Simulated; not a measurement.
# TaN: stress in a strained cell

TaN is deformed so: equal xy, yz and zx engineering shear strains of +1 %. What stress and forces result, by LAPW, PAW and all-electron datasets made for the crystal?

Computed with an electronic-structure code (DFT PBE, scalar-relativistic, unless a step's input says otherwise).

## Step 1: The system as given

The structure is hexagonal, space group P-62m (No. 189). The conventional cell has a = 5.196 Å, b = 5.196 Å, c = 2.911 Å, α = 90.00°, β = 90.00°, γ = 120.00°. Ta (site symmetry -6) has 6 N at 2.16 Å as nearest neighbours. Around Ta (site symmetry -62m) lie 3 N at 2.04 Å. N (site symmetry m2m) is surrounded by 5 Ta at 2.04 to 2.16 Å.

Structure file:

```xyz
6
Lattice="5.1960 0.0000 0.0000 -2.5980 4.4999 0.0000 0.0000 0.0000 2.9110" Properties=species:S:1:pos:R:3 pbc="T T T"
Ta    0.0000    2.9999    1.4555
Ta    2.5980    1.5000    1.4555
Ta    0.0000    0.0000    0.0000
N     2.0412    0.0000    0.0000
N     1.5774    2.7321    0.0000
N    -1.0206    1.7678    0.0000
```

Atoms are numbered in the order of the input: Ta1, Ta2, Ta3, N4, N5, N6.

## Step 2: After the deformation

Space group P-62m before, P1 after.

## Step 3: All-electron LAPW

The input, input.yaml:

```yaml
crystal:
  lattice:
    - [5.1960008669, 0.0259800043, 0.0259800043]
    - [-2.5755010897, 4.4868787466, 0.0095093416]
    - [0.014555, 0.014555, 2.911]
  atoms:
    - { symbol: Ta, position: [0.3333333333, 0.6666666667, 0.5] }
    - { symbol: Ta, position: [0.6666666667, 0.3333333333, 0.5] }
    - { symbol: Ta, position: [0.0, 0.0, 0.0] }
    - { symbol: "N", position: [0.39285, 0.0, 0.0] }
    - { symbol: "N", position: [0.60715, 0.60715, 0.0] }
    - { symbol: "N", position: [0.0, 0.39285, 0.0] }
kpoints:
  mp_grid: { grid: [6, 6, 9] }
  band_path:
    path:
      - [0.0, 0.0, 0.0]
      - [0.0, -0.5, 0.0]
      - [0.0, 0.0, 0.5]
      - [0.0, 0.0, 0.0]
      - [-0.5, 0.0, 0.0]
      - [-0.5, 0.5, -0.5]
      - [0.0, 0.0, 0.0]
      - [-0.5, 0.0, -0.5]
      - [-0.5, 0.5, 0.0]
    npoints: 5
scf:
  occupations: { method: fermi_dirac, width: 0.01 }
hamiltonian:
  xc: pbe
  pseudopotentials: { kind: all_electron, lapw: { basis_error: 0.001 } }
output:
  forces: true
  stress: true
  eigenvalues: true
```

The run is started by

```console
$ dft run input.yaml --threads 2 --pin off --max-ram 6144MiB --backend cpu --events-out ev --progress --plain --runs-dir out
```

The program printed, shortened:

```text
LAPW: plane waves up to 10.617 Å⁻¹, error target 1.0e-3 eV per atom; small_component_spin mean_spin; N in spheres of 0.849 Å, 7 of its electrons in bands, Dirac shells []; Ta in spheres of 1.184 Å, 45 of its electrons in bands, Dirac shells []
[...]
Pseudopotentials: kind: all_electron
Pseudopotential: Ta, LAPW, valence charge 45, Koelling and Harmon's equation, gaussian nucleus
Pseudopotential: N, LAPW, valence charge 7, Koelling and Harmon's equation, gaussian nucleus
Functional definition: PBE
[...]
Crystal: 6 atoms, lattice volume = 68.058 Å³
Basis set: ecut = 429.44641496055857 eV, 1345 PW (Γ), exchange–correlation at level 2
Bands: 94, of which v1, the nominal top of the filled ones, is band 78 counted from 1 (77 counted from 0)
Symmetry: 1 space group operations
Space group: P1 (ITA 1), of the structure as read, at distance tolerance 4.1e-5 Å
k-points: 164 of 324 (time reversal used)
[...]
SCF iter   1: F=—  HF=-1278190.753040 eV  |F-HF|=—  |Δ(HF+E_count)|=         —  Δρ=1.44e-1  dr2=1.68e1  ethr=1.08e-2  ⟨swp⟩=2.0  Hψ=94685  notcnv=0
[...]
the basis was enlarged: its passes take 1.6 MiB over the memory plan, 2 of 2 planned eigensolver slots
[...]
SCF iter  12: F=-1278184.655636 eV  HF=-1278184.655636 eV  |F-HF|=3.26e-8  |Δ(HF+E_count)|=   1.86e-8  Δρ=5.90e-6  dr2=3.45e-8  ethr=1.55e-10  ⟨swp⟩=2.3  Hψ=46162  notcnv=0
[...]
NSCF: frozen V_eff on 41 k-points
SCF converged after 12 iterations
Free energy (F): -1278184.655636 eV
[...]
E sigma→0 (E₀):  -1278184.655312 eV
Entropy (-TS):   -0.000647 eV (-0.108 meV/atom)
Fermi energy:    24.652656 eV
[...]
--- Forces (eV/Å), atoms counted from 1 ---
  atom   1  Ta    -0.04814921    -0.04284523     0.00750466
  atom   2  Ta     0.04876409    -0.04349547     0.00287342
  atom   3  Ta     0.00256536    -0.13482487    -0.00025321
  atom   4  N      0.03102454     0.05275357     0.03339608
  atom   5  N      0.00104178     0.05416399    -0.05364068
  atom   6  N     -0.03524595     0.11424322     0.01011932
[...]
--- Stress (GPa, compression-positive) ---
        5.234159      -1.919693      -1.918116
       -1.919693       5.230363      -1.917807
       -1.918116      -1.917807       4.808444
  P = ⅓ Tr σ = 5.0910 GPa (50.910 kbar)
--- Band table (eV; the first three rows and the last of 164) ---
[...]
```

Wall time 5.4 min (2 threads of Intel Xeon 6975P-C (Granite Rapids), shared host); peak memory 2.4 GiB.

This run gives: pressure 5.09 GPa; no gap; largest force 0.135 eV/Å.

## Step 4: PAW on the default files

input.yaml: that of step 3 with these lines changed.

```diff
@@ -14,14 +14,2 @@
   mp_grid: { grid: [6, 6, 9] }
-  band_path:
-    path:
-      - [0.0, 0.0, 0.0]
-      - [0.0, -0.5, 0.0]
-      - [0.0, 0.0, 0.5]
-      - [0.0, 0.0, 0.0]
-      - [-0.5, 0.0, 0.0]
-      - [-0.5, 0.5, -0.5]
-      - [0.0, 0.0, 0.0]
-      - [-0.5, 0.0, -0.5]
-      - [-0.5, 0.5, 0.0]
-    npoints: 5
 scf:
@@ -30,3 +18,3 @@
   xc: pbe
-  pseudopotentials: { kind: all_electron, lapw: { basis_error: 0.001 } }
+  pseudopotentials: { kind: paw }
 output:
@@ -35 +23,6 @@
   eigenvalues: true
+  efg: { contact_densities: true }
+  write_density: true
+  write_potential: true
+  elf: true
+  volumetric_format: npy
```

The run is started by

```console
$ dft run input.yaml --threads 2 --pin off --max-ram 6144MiB --backend cpu --events-out ev --progress --plain --runs-dir out
```

The program printed:

```text
Ta: output.efg is read without spin–orbit coupling, which moves field gradients at and beside such atoms by some per cent and up to a factor of two; PAW files take it under magnetization.noncollinear and magnetization.spin_orbit
Engine: dft
Pseudopotentials: kind: paw
Pseudopotential: Ta, paw, valence charge 13, recommended cutoff 420 eV (normal)
Pseudopotential: N, paw, valence charge 5, recommended cutoff 420 eV (normal)
[... 1 set-up line as earlier in the session ...]
  parameter kappa = 0.804
  parameter beta = 0.06672455060314922
  exchange = pbe_x(kappa = kappa, mu = beta*pi^2/3)
  correlation = pbe_c(beta = beta)
Crystal: 6 atoms, lattice volume = 68.058 Å³
Basis set: ecut = 420 eV, 1295 PW (Γ), exchange–correlation on 72×72×40 points (8 copies of the dense FFT grid, shifted against one another)
Bands: 33, of which v1, the nominal top of the filled ones, is band 27 counted from 1 (26 counted from 0)
[... 2 set-up lines as earlier in the session ...]
k-points: 164 of 324 (time reversal used)
Non-local potential: Ta, projectors of the file, l = 0: 3, l = 1: 2, l = 2: 2, l = 3: 1
Non-local potential: N, projectors of the file, l = 0: 2, l = 1: 2, l = 2: 1
PAW form: soft (Blöchl's): semilocal exchange-correlation on the pseudo side does not see the compensation charge
PAW one-centre angular grid: Ta, 590 points (default); XC on 64 Gauss nodes
PAW one-centre angular grid: N, 110 points (default); XC on 64 Gauss nodes
Initial density: superposition of atomic densities (neutral atoms: chi_scale 0, normalization atom), corrected by the library's trained network
Initial wavefunctions: pseudopotential atomic-orbital guess
Functional: x = pbe(κ = 0.804, μ = 0.2195149727645171), c = pbe(β = 0.06672455060314922)
SCF iter   1: F=—  HF=-30955.733186 eV  |F-HF|=—  |Δ(HF+E_count)|=         —  Δρ=8.84e-3  dr2=4.46e-2  ethr=1.77e-3  ⟨swp⟩=6.2  Hψ=22695  notcnv=0
preconditioner: auto → Kerker (q_TF=auto, 2.625 Å⁻¹)  [metal: Δε(μ)=0.008 eV  Ē_g=9.576 eV  σ=0.010 eV  W_gap=0.21  n_scr=26 (ndim 8)  ℏωp=24.7 eV  f_vac=0.000  D(μ)=1.70/eV (n_scr^D=6)]
SCF iter   2: F=—  HF=-30955.730129 eV  |F-HF|=—  |Δ(HF+E_count)|=   3.06e-3  Δρ=4.79e-3  dr2=1.13e-2  ethr=8.27e-5  ⟨swp⟩=2.1  Hψ=7781  notcnv=0  defer=240
SCF iter   3: F=—  HF=-30955.730300 eV  |F-HF|=—  |Δ(HF+E_count)|=   1.72e-4  Δρ=1.74e-3  dr2=1.80e-3  ethr=2.09e-5  ⟨swp⟩=2.8  Hψ=8063  notcnv=0  defer=254
SCF iter   4: F=—  HF=-30955.730127 eV  |F-HF|=—  |Δ(HF+E_count)|=   1.74e-4  Δρ=3.80e-4  dr2=7.59e-5  ethr=3.33e-6  ⟨swp⟩=2.0  Hψ=8040  notcnv=0  defer=254
SCF iter   5: F=—  HF=-30955.730139 eV  |F-HF|=—  |Δ(HF+E_count)|=   1.20e-5  Δρ=9.52e-5  dr2=4.62e-6  ethr=1.41e-7  ⟨swp⟩=2.0  Hψ=7425  notcnv=0  defer=254
SCF iter   6: F=—  HF=-30955.730139 eV  |F-HF|=—  |Δ(HF+E_count)|=   5.84e-8  Δρ=1.83e-5  dr2=1.92e-7  ethr=8.55e-9  ⟨swp⟩=2.7  Hψ=8623  notcnv=0  defer=254
SCF iter   7: F=-30955.730139 eV  HF=-30955.730139 eV  |F-HF|=1.17e-9  |Δ(HF+E_count)|=   1.37e-8  Δρ=2.62e-6  dr2=4.70e-9  ethr=1.85e-10  ⟨swp⟩=13.3  Hψ=35412  notcnv=0
SCF 1 converged in 7 iterations: F = -30955.730139 eV  dr2 = 4.70e-9
SCF converged after 7 iterations
Free energy (F): -30955.730139 eV
Harris-Foulkes:  -30955.730139 eV  (|F-HF|=1.17e-9)
Internal energy: -30955.729493 eV  (E = F + TS)
E sigma→0 (E₀):  -30955.729816 eV
Entropy (-TS):   -0.000645 eV (-0.108 meV/atom)
Fermi energy:    19.705263 eV
--- Per-component energies (eV) ---
  E_band       = -217.871862
  E_kinetic    = 1498.968056
  E_local      = -2030.889613  (includes V_loc(G=0)·N_el)
  E_nonlocal   = 180.291531
  E_hartree    = 689.325690
  E_xc         = -839.316283
  E_vxc        = -846.370702  (∫ρ·V_xc dr)
  E_paw        = -25573.174201  (= ΣΔE_a)
  E_vpaw       = -398.523811  (= ΣTr[D̂ρ^β])
  E_aug_tail   = 0.000838  (compensation charges beyond the density's cutoff)
  E_ewald      = -4880.935511
  E_smearing   = -0.000645  (= −TS)
  E_closure    = 0.000000  (closes the sum)
  Σ components = -30955.730139   (vs F -30955.730139, Δ=0.00e0)
--- Forces (eV/Å), atoms counted from 1 ---
  atom   1  Ta    -0.04811438    -0.04324255     0.00761076
  atom   2  Ta     0.04875980    -0.04394418     0.00288579
  atom   3  Ta     0.00255652    -0.13637569    -0.00026302
  atom   4  N      0.04294907     0.05328565     0.03379459
  atom   5  N     -0.00469869     0.04473660    -0.05429131
  atom   6  N     -0.04145246     0.12554547     0.01026309
  max |Σ_I F_I| component: 5.29e-6 eV/Å
--- Stress (GPa, compression-positive) ---
        5.179366      -1.928389      -1.931461
       -1.928389       5.175851      -1.931034
       -1.931461      -1.931034       4.703204
  P = ⅓ Tr σ = 5.0195 GPa (50.195 kbar)
--- PAW observables at the nuclei: V_zz in 10²¹ V/m², potentials from the cell's mean, atoms counted from 1 ---
  atom   1  Ta V_zz =   -20.140289   η = 0.1376   by run symmetry: allowed
            electrostatic potential = -14499.329759 V   contact ρ = 8154437.333286 e/Å³
  atom   2  Ta V_zz =   -20.139545   η = 0.1374   by run symmetry: allowed
            electrostatic potential = -14499.329755 V   contact ρ = 8154437.333473 e/Å³
  atom   3  Ta V_zz =   +13.602504   η = 0.0952   by run symmetry: allowed
            electrostatic potential = -14499.920482 V   contact ρ = 8154497.111070 e/Å³
  atom   4  N  V_zz =    -1.423138   η = 0.3693   by run symmetry: allowed
            electrostatic potential = -528.664414 V   contact ρ = 1414.011163 e/Å³
  atom   5  N  V_zz =    -1.345077   η = 0.3830   by run symmetry: allowed
            electrostatic potential = -528.670061 V   contact ρ = 1414.001838 e/Å³
  atom   6  N  V_zz =    -1.498096   η = 0.3646   by run symmetry: allowed
            electrostatic potential = -528.658838 V   contact ρ = 1414.020868 e/Å³
--- Band table (eV; the first three rows and the last of 164) ---
  k-point 0: bands = ["-49.6360", "-49.5910", "-48.9914", "-16.4572", "-16.4532", "-16.1048", "-16.0995", "-15.9297", "-15.8216", "-15.6646", "-15.6628", "-15.0343", "1.3847", "4.0692", "4.0939", "10.3611", "13.1436", "13.1891", "13.2590", "13.9627", "13.9842", "14.6630", "14.7542", "15.4692", "16.3802", "17.8271", "18.8140", "18.8147", "20.3278", "20.3460", "21.5672", "21.6377", "21.6627"]
  k-point 1: bands = ["-49.6308", "-49.5860", "-48.9868", "-16.4400", "-16.4361", "-16.0872", "-16.0811", "-16.0356", "-15.9159", "-15.6630", "-15.6617", "-15.1157", "1.6155", "4.0054", "4.0283", "10.7680", "12.9265", "12.9668", "13.4462", "13.8653", "13.8992", "14.6089", "14.6816", "14.8149", "16.8415", "18.3345", "18.3382", "18.4021", "20.9279", "20.9479", "21.6766", "21.7096", "21.7878"]
  k-point 2: bands = ["-49.6174", "-49.5731", "-48.9753", "-16.3960", "-16.3925", "-16.2957", "-16.1488", "-16.0400", "-16.0323", "-15.6613", "-15.6608", "-15.3173", "2.2262", "3.8371", "3.8554", "11.8525", "12.4219", "12.4592", "13.0261", "13.6664", "13.6734", "14.4348", "14.4601", "14.5243", "17.8566", "17.8721", "18.1224", "19.7023", "21.1725", "21.2221", "21.8130", "21.8518", "22.3515"]
  k-point 163: bands = ["-49.5770", "-49.5642", "-48.9536", "-16.7160", "-16.6326", "-16.3412", "-16.2430", "-16.0198", "-15.9044", "-15.6738", "-15.6523", "-15.6458", "3.2489", "3.6105", "3.9143", "11.1853", "11.6744", "12.1646", "12.3706", "12.8036", "13.5008", "14.2770", "14.8529", "15.6384", "16.6226", "17.8234", "18.8004", "20.2430", "21.0773", "22.8235", "22.9743", "23.1261", "23.3907"]
```

Run time: 12 s. Hardware: 2 threads of Intel Xeon 6975P-C (Granite Rapids), shared host; peak memory 0.6 GiB.

Result: pressure 5.02 GPa; no gap; largest force 0.136 eV/Å; Vzz Ta1 -20.14 (η = 0.14), Ta2 -20.14 (η = 0.14), Ta3 13.60 (η = 0.10), N4 -1.42 (η = 0.37) (10²¹ V/m²).

Density in a lattice plane of the grid's cell (edges 5.20 and 5.17 Å, at 0.000 of the third edge), which holds Ta and N.

Values in e/Å³, 12 rows by 12 columns:
```
4.47 2.18 0.66 1.48 2.93 2.27 0.63 0.18 0.15 0.34 2.07 4.31
1.32 0.35 0.37 0.76 1.01 0.60 0.25 0.22 0.39 0.62 1.32 2.10
0.17 0.14 0.21 0.33 0.37 0.30 0.34 0.82 1.50 1.20 0.62 0.34
0.13 0.18 0.24 0.29 0.29 0.37 1.01 2.93 3.40 1.49 0.38 0.15
0.37 0.62 0.56 0.36 0.29 0.58 2.22 3.60 2.92 0.82 0.22 0.18
1.83 2.22 0.99 0.34 0.25 0.61 1.80 2.24 1.02 0.34 0.25 0.63
3.59 2.95 0.80 0.22 0.18 0.35 0.62 0.59 0.38 0.30 0.60 2.26
3.48 1.56 0.39 0.15 0.12 0.18 0.25 0.29 0.29 0.37 0.99 2.92
1.33 0.68 0.33 0.16 0.15 0.22 0.34 0.36 0.28 0.33 0.76 1.50
1.48 2.11 1.17 0.33 0.39 0.81 1.00 0.56 0.24 0.21 0.37 0.67
4.31 4.45 2.09 0.67 1.56 2.96 2.21 0.61 0.18 0.14 0.35 2.18
3.07 4.31 1.46 1.31 3.46 3.59 1.82 0.36 0.13 0.17 1.29 4.46
```
Columns run along the first of these edges and rows up along the second, over one cell in 12 and 12 even steps from the bottom left corner. Atoms in the plane (fractional): Ta at (0.00, 0.00), N at (0.39, 0.00), N at (0.61, 0.61), N at (0.00, 0.39).

ELF in the same plane.

Ten even steps from ' ' (0.00) to '@' (0.82):
```
--**%%++==##@@%%++--++%%@@**--..    ..--##%%**--
%%%%**--==%%@@@@%%%%@@@@##--..........--**%%####
%%++::::++%%@@@@@@@@%%**--....::==------++##%%%%
::....::==**######**++::..::==##%%##**==--======
    ....::--======--::::==**%%@@@@@@@@**==::....
    ........::::::::--++%%@@@@%%%%@@@@%%++::..  
..::::------::::::--++%%@@%%++::==%%@@%%++::....
==****##**++--::::==##@@@@++....++%%%%**--....::
%%@@@@@@%%**==::::==%%@@@@++==**%%@@##--..::==**
@@%%@@@@@@##==::::++%%@@@@%%@@@@@@##==::::++%%@@
====##@@@@**--..::==##%%@@@@@@%%**==::--++%%@@##
  ::##@@%%++::....--==**##****++--::--++%%@@%%--
--##@@@@**--..  ....::::------::::--==**@@@@**--
@@@@%%**--..      ........::::::::--==##@@@@%%%%
@@##==::....    ....::--======--::::==**%%@@@@@@
========--::....--++**######**==::..--++##%%##++
**##%%%%##--..--**%%@@@@@@@@##++::..::--==----==
####%%@@##==--##@@@@%%%%@@@@%%==::........--++##
----**%%**==**@@%%++--++@@@@##==..    ..--**%%**
  ::**##++++@@@@++  ..++@@%%**::..    ::**@@##::
```
Columns run along the first of these edges and rows up along the second, over one cell in 24 and 20 even steps from the bottom left corner. Atoms in the plane (fractional): Ta at (0.00, 0.00), N at (0.39, 0.00), N at (0.61, 0.61), N at (0.00, 0.39).

Both are smooth fields of the valence electrons: close to the nuclei they are not physical.

Outside the cores ELF peaks at 0.85 in the shell around N, 0.6 Å from N; 0.75 between the atoms, 1.9 Å from Ta.

[end of part 1 of 2]
